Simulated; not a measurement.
# MnPt3: tests of the settings

Aim, for MnPt3: see how the SCF method moves the results.

Computed with an electronic-structure code (DFT PBEsol, scalar-relativistic, plane waves, PAW, unless a step's input says otherwise).

2 further runs of the same task are left out: 1 that didn't finish, 1 set aside as unsound or not needed. Runs told in other sessions of the task aren't counted.

### 1 The structure to begin with

It takes space group Pm-3m (No. 221, cubic). The conventional cell has a = 3.897 Å, b = 3.897 Å, c = 3.897 Å, α = 90.00°, β = 90.00°, γ = 90.00°. Mn (site symmetry m-3m) has 12 Pt at 2.76 Å in its first shell of neighbours. Pt (site symmetry 4/mmm) is surrounded by 4 Mn at 2.76 Å and 8 Pt at 2.76 Å.

As a file:

```xyz
4
Lattice="3.8970 0.0000 0.0000 0.0000 3.8970 0.0000 0.0000 0.0000 3.8970" Properties=species:S:1:pos:R:3 pbc="T T T"
Mn    0.0000    0.0000    0.0000
Pt    0.0000    1.9485    1.9485
Pt    1.9485    0.0000    1.9485
Pt    1.9485    1.9485    0.0000
```

Source of the structure: the Crystallography Open Database. It is taken as it stands there.

### 2 The base input

input.yaml

```yaml
crystal:
  lattice:
    - [3.897, 0.0, 0.0]
    - [0.0, 3.897, 0.0]
    - [0.0, 0.0, 3.897]
  atoms:
    - { symbol: Mn, position: [0.0, 0.0, 0.0], spin: 4.1 }
    - { symbol: Pt, position: [0.0, 0.5, 0.5], spin: 0.13 }
    - { symbol: Pt, position: [0.5, 0.0, 0.5], spin: 0.13 }
    - { symbol: Pt, position: [0.5, 0.5, 0.0], spin: 0.13 }
basis:
  ecutwfc: 420
kpoints:
  mp_grid: { grid: [12, 12, 12] }
hamiltonian:
  xc: pbesol
scf:
  occupations: { method: gaussian, width: 0.1 }
output:
  forces: true
  stress: true
  eigenvalues: true
  populations: true
magnetization:
  spin_polarized: true
```


### 3 SCF method set to broyden

input.yaml

```yaml
crystal:
  lattice:
    - [3.897, 0.0, 0.0]
    - [0.0, 3.897, 0.0]
    - [0.0, 0.0, 3.897]
  atoms:
    - { symbol: Mn, position: [0.0, 0.0, 0.0], spin: 4.11 }
    - { symbol: Pt, position: [0.0, 0.5, 0.5], spin: 0.16 }
    - { symbol: Pt, position: [0.5, 0.0, 0.5], spin: 0.16 }
    - { symbol: Pt, position: [0.5, 0.5, 0.0], spin: 0.16 }
basis:
  ecutwfc: 420
kpoints:
  mp_grid: { grid: [12, 12, 12] }
hamiltonian:
  xc: pbesol
scf:
  occupations: { method: gaussian, width: 0.1 }
  mixing: { algorithm: broyden }
  max_iter: 120
  lower_state_search: "off"
  initial_density: { chi_scale: 0, normalization: atom }
output:
  forces: true
  stress: true
  eigenvalues: true
  populations: true
magnetization:
  spin_polarized: true
```

The run is started by

```bash
> dft run input.yaml --threads 1 --pin off --max-ram 2560MiB --backend cpu --events-out ev --progress --plain --runs-dir out
```

The log of the run, shortened:

```text
Warning: RAYON_NUM_THREADS=1 ignored (pool sized by the plan → 1); use --threads N
[...]
Pseudopotentials: kind: paw
Pseudopotential: Mn, paw, valence charge 15, recommended cutoff 420 eV (normal), Mn.paw
Pseudopotential: Pt, paw, valence charge 18, recommended cutoff 420 eV (normal), Pt.paw
Functional definition: PBEsol
[...]
Crystal: 4 atoms, lattice volume = 59.182 Å³
Basis set: ecut = 420 eV, 1189 PW (Γ), exchange–correlation on 54×54×54 points (8 copies of the dense FFT grid, shifted against one another)
Bands: 45, of which v1, the nominal top of the filled ones, is band 35 counted from 1 (34 counted from 0)
Symmetry: 48 space group operations
Space group: Pm-3m (ITA 221), of the structure as read, at distance tolerance 3.9e-5 Å
Magnetic group: BNS 221.92 (UNI 1594), of the structure as read, at distance tolerance 3.9e-5 Å
k-points: 84 of 1728
[...]
Starting moments: Σ|m| = 4.59 μB on 4 of 4 sites
[...]
SCF iter   1: F=—  HF=-41024.735142 eV  |F-HF|=—  |Δ(HF+E_count)|=         —  Δρ=1.55e-1 (↑7.08e-2 ↓1.55e-1)  dr2=4.03e1  dr2_m=1.67e0  M=3.488 μB ∫|m|=3.532 μB  β_m=0.30  ethr=3.10e-3  ⟨swp⟩=5.4  Hψ=24283  notcnv=0  defer=111
[...]
spin=Collinear: Kerker preconditioning applied to the charge; magnetization (m = ρ↑ − ρ↓) channel mixes plain (no charge-response kernel on spin).
[...]
SCF converged after 16 iterations
an eigenvalue changed by more than its tolerance at an iteration that met the thresholds in force, so the SCF went on 1 time: the last check found none over its tolerance
Magnetization: 4.1937 μB (36.5968 up, 32.4032 down)
Absolute magnetization: 4.4007 μB (∫|ρ↑−ρ↓|, with the PAW one-centre terms)
Spin contamination: 0.2153 ħ² per cell (⟨S²⟩ above its minimum at these occupations)
Per-site moments (μB) at R_I (Å): [(3.7343508570813237, 1.1366829895921402), (0.1451786040751839, 1.1366829895921402), (0.14517860407518432, 1.1366829895921402), (0.1451786040751836, 1.1366829895921402)]
Free energy (F): -41021.455615 eV
[...]
E sigma→0 (E₀):  -41021.447890 eV
Entropy (-TS):   -0.015449 eV (-3.862 meV/atom)
Fermi energy:    21.340772 eV
[...]
--- Forces (eV/Å), atoms counted from 1 ---
  atom   1  Mn     0.00000000     0.00000000    -0.00000000
  atom   2  Pt     0.00000000     0.00000000     0.00000000
  atom   3  Pt     0.00000000    -0.00000000     0.00000000
  atom   4  Pt     0.00000000    -0.00000000    -0.00000000
[...]
--- Stress (GPa, compression-positive) ---
       -4.429086       0.000000       0.000000
        0.000000      -4.429086       0.000000
        0.000000       0.000000      -4.429086
  P = ⅓ Tr σ = -4.4291 GPa (-44.291 kbar)
--- Band table (eV; the first three rows and the last of 168) ---
[...]
--- Löwdin populations: 4 sites ---
  site symbol       q [e]    m [muB]
     0     Mn     14.4670     3.8383
     1     Pt     17.9534     0.1383
     2     Pt     17.9534     0.1383
     3     Pt     17.9534     0.1383
  spilling = 0.009753 (of n_electrons = 69.000000)
```

It took 33 s on 1 thread of Intel Xeon Platinum 8124M at 3.00GHz (Skylake/Cascade Lake), shared host; peak memory 0.59 GiB.

Result: -10255.3620 eV/atom at zero smearing, pressure -4.43 GPa and no gap on the mesh. Site moments in spheres: Mn +3.73, Pt +0.15 (×3) μB; cell moment 4.19 μB. The log warns that the state wasn't tested for a lower one.

### 4 SCF method set to msr1

Changes to input.yaml since step 3:

```diff
@@ -18,3 +18,3 @@
   occupations: { method: gaussian, width: 0.1 }
-  mixing: { algorithm: broyden }
+  mixing: { algorithm: msr1 }
   max_iter: 120
```

The run is started by

```bash
> dft run input.yaml --threads 1 --pin off --max-ram 2560MiB --backend cpu --events-out ev --progress --plain --runs-dir out
```

The log of the run:

```text
Warning: RAYON_NUM_THREADS=1 ignored (pool sized by the plan → 1); use --threads N
Engine: dft, x86_64-unknown-linux-gnu
[... 4 set-up lines as earlier in the session ...]
  exchange = pbesol_x
  correlation = pbesol_c
Crystal: 4 atoms, lattice volume = 59.182 Å³
Basis set: ecut = 420 eV, 1189 PW (Γ), exchange–correlation on 54×54×54 points (8 copies of the dense FFT grid, shifted against one another)
Bands: 45, of which v1, the nominal top of the filled ones, is band 35 counted from 1 (34 counted from 0)
[... 2 set-up lines as earlier in the session ...]
Magnetic group: BNS 221.92 (UNI 1594), of the structure as read, at distance tolerance 3.9e-5 Å
k-points: 84 of 1728
Non-local potential: Mn, projectors of the file, l = 0: 3, l = 1: 2, l = 2: 3, l = 3: 1
Non-local potential: Pt, projectors of the file, l = 0: 3, l = 1: 2, l = 2: 2, l = 3: 1
PAW form: soft (Blöchl's): semilocal exchange-correlation on the pseudo side does not see the compensation charge
PAW frozen core: Mn, regenerated for the run's functional, and the local potential with it (the file was generated under x = pbe(κ = 0.804, μ = 0.2195149727645171), c = pbe(β = 0.06672455060314922))
PAW frozen core: Pt, regenerated for the run's functional, and the local potential with it (the file was generated under x = pbe(κ = 0.804, μ = 0.2195149727645171), c = pbe(β = 0.06672455060314922))
PAW one-centre angular grid: Mn, 590 points (default); XC on 64 Gauss nodes
PAW one-centre angular grid: Pt, 590 points (default); XC on 64 Gauss nodes
Initial density: superposition of atomic densities (neutral atoms: chi_scale 0, normalization atom)
Starting moments: Σ|m| = 4.59 μB on 4 of 4 sites
Initial wavefunctions: pseudopotential atomic-orbital guess
Functional: x = pbesol(κ = 0.804, μ = 0.12345679012345678), c = pbesol(β = 0.046)
SCF iter   1: F=—  HF=-41024.735142 eV  |F-HF|=—  |Δ(HF+E_count)|=         —  Δρ=1.55e-1 (↑7.08e-2 ↓1.55e-1)  dr2=4.03e1  dr2_m=1.67e0  M=3.488 μB ∫|m|=3.532 μB  β_m=0.30  ethr=3.10e-3  ⟨swp⟩=5.4  Hψ=24283  notcnv=0  defer=111
preconditioner: auto → Kerker (q_TF=auto, 2.799 Å⁻¹)  [metal: Δε(μ)=0.008 eV  Ē_g=9.003 eV  σ=0.100 eV  W_gap=0.04  n_scr=26 (ndim 8)  ℏωp=29.4 eV  f_vac=0.000  D(μ)=4.13/eV (n_scr^D=32)]
spin=Collinear: Kerker preconditioning applied to the charge; magnetization (m = ρ↑ − ρ↓) channel mixes plain (no charge-response kernel on spin).
SCF iter   2: F=—  HF=-41022.570008 eV  |F-HF|=—  |Δ(HF+E_count)|=    2.17e0  Δρ=9.81e-2 (↑9.81e-2 ↓4.44e-2)  dr2=9.79e0  dr2_m=5.24e-1  M=3.474 μB ∫|m|=3.575 μB  β_m=0.30  ethr=3.10e-3  ⟨swp⟩=3.1  Hψ=14709  notcnv=0  defer=556
SCF iter   3: F=—  HF=-41021.690571 eV  |F-HF|=—  |Δ(HF+E_count)|=   8.79e-1  Δρ=2.87e-2 (↑2.46e-2 ↓2.87e-2)  dr2=1.56e0  dr2_m=7.40e-2  M=4.143 μB ∫|m|=4.236 μB  β_m=1.00  ethr=3.10e-3  ⟨swp⟩=2.6  Hψ=13329  notcnv=0  defer=610
SCF iter   4: F=—  HF=-41021.376704 eV  |F-HF|=—  |Δ(HF+E_count)|=   3.14e-1  Δρ=1.31e-2 (↑1.31e-2 ↓8.68e-3)  dr2=5.65e-2  dr2_m=3.97e-2  M=4.199 μB ∫|m|=4.364 μB  β_m=0.30  ethr=2.26e-3  ⟨swp⟩=2.2  Hψ=11922  notcnv=0  defer=605
SCF iter   5: F=—  HF=-41021.417793 eV  |F-HF|=—  |Δ(HF+E_count)|=   4.11e-2  Δρ=9.66e-3 (↑3.93e-3 ↓9.66e-3)  dr2=4.42e-2  dr2_m=1.73e-2  M=4.177 μB ∫|m|=4.349 μB  β_m=0.30  ethr=8.20e-5  ⟨swp⟩=2.0  Hψ=12585  notcnv=0  defer=622
SCF iter   6: F=—  HF=-41021.434540 eV  |F-HF|=—  |Δ(HF+E_count)|=   1.67e-2  Δρ=6.59e-3 (↑3.66e-3 ↓6.59e-3)  dr2=7.68e-3  dr2_m=1.39e-2  M=4.188 μB ∫|m|=4.368 μB  β_m=0.30  ethr=6.41e-5  ⟨swp⟩=1.0  Hψ=6938  notcnv=0  defer=622
Mixer restart at iter 6: flushing history
spin-set hold released at iteration 6 (site moments contracting): the magnetisation degrees of freedom join the quasi-Newton model from the next iteration; the mixer history was flushed
SCF iter   7: F=—  HF=-41021.443699 eV  |F-HF|=—  |Δ(HF+E_count)|=   9.16e-3  Δρ=5.14e-3 (↑5.14e-3 ↓3.90e-3)  dr2=9.06e-4  dr2_m=1.09e-2  M=4.200 μB ∫|m|=4.384 μB  β_m=0.65  ethr=1.11e-5  ⟨swp⟩=2.0  Hψ=10083  notcnv=0  defer=622
SCF iter   8: F=—  HF=-41021.454868 eV  |F-HF|=—  |Δ(HF+E_count)|=   1.12e-2  Δρ=3.42e-3 (↑5.78e-4 ↓3.42e-3)  dr2=7.34e-3  dr2_m=1.87e-3  M=4.196 μB ∫|m|=4.391 μB  β_m=0.75  ethr=1.31e-6  ⟨swp⟩=2.0  Hψ=12982  notcnv=0  defer=622
SCF iter   9: F=—  HF=-41021.455588 eV  |F-HF|=—  |Δ(HF+E_count)|=   7.20e-4  Δρ=4.59e-4 (↑1.36e-4 ↓4.59e-4)  dr2=2.37e-4  dr2_m=3.16e-5  M=4.199 μB ∫|m|=4.403 μB  β_m=0.87  ethr=1.31e-6  ⟨swp⟩=2.0  Hψ=11638  notcnv=0  defer=622
SCF iter  10: F=—  HF=-41021.455603 eV  |F-HF|=—  |Δ(HF+E_count)|=   1.48e-5  Δρ=1.07e-4 (↑1.07e-4 ↓8.72e-5)  dr2=1.84e-5  dr2_m=2.34e-6  M=4.196 μB ∫|m|=4.401 μB  β_m=0.90  ethr=3.44e-7  ⟨swp⟩=1.1  Hψ=7258  notcnv=0  defer=622
SCF iter  11: F=—  HF=-41021.455615 eV  |F-HF|=—  |Δ(HF+E_count)|=   1.18e-5  Δρ=3.70e-5 (↑3.70e-5 ↓3.40e-5)  dr2=9.81e-7  dr2_m=3.19e-7  M=4.195 μB ∫|m|=4.400 μB  β_m=0.95  ethr=2.66e-8  ⟨swp⟩=2.0  Hψ=9143  notcnv=0  defer=622
SCF iter  12: F=-41021.455615 eV  HF=-41021.455615 eV  |F-HF|=7.31e-9  |Δ(HF+E_count)|=   3.60e-8  Δρ=8.89e-6 (↑8.89e-6 ↓6.08e-6)  dr2=1.53e-8  dr2_m=2.76e-8  M=4.194 μB ∫|m|=4.399 μB  ethr=1.45e-10  ⟨swp⟩=8.6  Hψ=35204  notcnv=0
SCF 1 converged in 12 iterations: F = -41021.455615 eV  dr2 = 1.53e-8
SCF converged after 12 iterations
Magnetization: 4.1939 μB (36.5970 up, 32.4030 down)
Absolute magnetization: 4.4010 μB (∫|ρ↑−ρ↓|, with the PAW one-centre terms)
Spin contamination: 0.2153 ħ² per cell (⟨S²⟩ above its minimum at these occupations)
Per-site moments (μB) at R_I (Å): [(3.7343433535703077, 1.1366829895921402), (0.14528457907118397, 1.1366829895921402), (0.14528457907118358, 1.1366829895921402), (0.14528457907118342, 1.1366829895921402)]
Free energy (F): -41021.455615 eV
Harris-Foulkes:  -41021.455615 eV  (|F-HF|=7.31e-9)
Internal energy: -41021.440164 eV  (E = F + TS)
E sigma→0 (E₀):  -41021.447890 eV
Entropy (-TS):   -0.015450 eV (-3.863 meV/atom)
Fermi energy:    21.340774 eV
--- Per-component energies (eV) ---
  E_band       = -636.670634
  E_kinetic    = 2215.027282
  E_local      = -6253.633877  (includes V_loc(G=0)·N_el)
  E_nonlocal   = 855.642845
  E_hartree    = 2386.716156
  E_xc         = -893.666290
  E_vxc        = -1051.991851  (∫ρ·V_xc dr)
  E_paw        = -29222.225585  (= ΣΔE_a)
  E_vpaw       = -1175.155030  (= ΣTr[D̂ρ^β])
  E_aug_tail   = 0.000526  (compensation charges beyond the density's cutoff)
  E_ewald      = -10110.331814
  E_core_change = 1.030594  (= ΣΔE_core)
  E_smearing   = -0.015450  (= −TS)
  E_closure    = -0.000000  (closes the sum)
  Σ components = -41021.455615   (vs F -41021.455615, Δ=0.00e0)
--- Forces (eV/Å), atoms counted from 1 ---
  atom   1  Mn     0.00000000     0.00000000     0.00000000
  atom   2  Pt     0.00000000    -0.00000000    -0.00000000
  atom   3  Pt     0.00000000    -0.00000000    -0.00000000
  atom   4  Pt     0.00000000    -0.00000000    -0.00000000
  max |Σ_I F_I| component: 2.04e-28 eV/Å
--- Stress (GPa, compression-positive) ---
       -4.428739       0.000000       0.000000
        0.000000      -4.428739       0.000000
        0.000000       0.000000      -4.428739
  P = ⅓ Tr σ = -4.4287 GPa (-44.287 kbar)
--- Band table (eV; the first three rows and the last of 168) ---
  k-point 0 ↑: bands = ["-77.2111", "-77.1746", "-77.1746", "-59.3588", "-31.5693", "-31.5693", "-31.5693", "-31.3294", "-31.3294", "-31.3294", "-31.2271", "-31.2271", "-31.2271", "-28.2185", "-28.2185", "-28.2185", "11.4913", "14.3213", "14.9350", "14.9350", "15.1432", "15.1432", "15.1432", "17.9897", "17.9897", "17.9897", "19.7562", "19.7562", "20.9776", "20.9776", "21.1796", "21.1796", "21.1796", "21.4556", "21.9172", "21.9172", "21.9172", "23.0447", "23.0447", "23.0447", "29.7177", "29.7177", "31.4838", "32.3179", "32.3179"]
  k-point 1 ↑: bands = ["-77.2105", "-77.1752", "-77.1746", "-59.3588", "-31.5660", "-31.5660", "-31.5637", "-31.3303", "-31.3303", "-31.3296", "-31.2331", "-31.2295", "-31.2295", "-28.2190", "-28.2187", "-28.2187", "11.5821", "14.3802", "14.9625", "15.0075", "15.1766", "15.1967", "15.1967", "17.9369", "18.0263", "18.0263", "19.7024", "19.7755", "20.8896", "20.8896", "20.8908", "20.9433", "21.1787", "21.3748", "21.5578", "21.5578", "21.9174", "22.6037", "23.6467", "23.6467", "29.6618", "29.9012", "31.5931", "32.3743", "32.3743"]
  k-point 2 ↑: bands = ["-77.2089", "-77.1768", "-77.1746", "-59.3588", "-31.5566", "-31.5566", "-31.5474", "-31.3332", "-31.3332", "-31.3303", "-31.2506", "-31.2359", "-31.2359", "-28.2204", "-28.2192", "-28.2192", "11.8499", "14.5479", "15.0363", "15.2184", "15.2742", "15.3562", "15.3562", "17.7867", "18.1342", "18.1342", "19.5449", "19.8321", "20.1514", "20.1514", "20.6462", "20.8180", "21.1581", "21.1581", "21.1651", "21.1762", "21.5847", "21.9181", "24.6666", "24.6666", "29.5074", "29.8141", "32.2898", "32.2898", "32.5672"]
  k-point 83 ↓: bands = ["-77.0887", "-77.0887", "-77.0887", "-55.3232", "-31.5953", "-31.3853", "-31.3853", "-31.3853", "-31.1601", "-31.1601", "-31.0908", "-31.0908", "-31.0908", "-24.2623", "-24.2623", "-24.2623", "14.6497", "14.6497", "14.6497", "14.8361", "17.5530", "17.5530", "17.5530", "18.5683", "18.5683", "18.5683", "19.3290", "19.3290", "20.8950", "20.9781", "20.9781", "20.9781", "21.5939", "21.5939", "21.5939", "23.2941", "23.2941", "23.2941", "23.6859", "23.6859", "27.2944", "27.2944", "27.2944", "29.6522", "36.1002"]
--- Löwdin populations: 4 sites ---
  site symbol       q [e]    m [muB]
     0     Mn     14.4670     3.8383
     1     Pt     17.9534     0.1384
     2     Pt     17.9534     0.1384
     3     Pt     17.9534     0.1384
  spilling = 0.009753 (of n_electrons = 69.000000)
```

It took 25 s on 1 thread of Intel Xeon Platinum 8124M at 3.00GHz (Skylake/Cascade Lake), shared host; peak memory 0.58 GiB.

Read-out: -10255.3620 eV/atom at zero smearing, pressure -4.43 GPa and no gap on the mesh. Site moments in spheres: Mn +3.73, Pt +0.15 (×3) μB; cell moment 4.19 μB.

(Continued in part 2 of 2.)
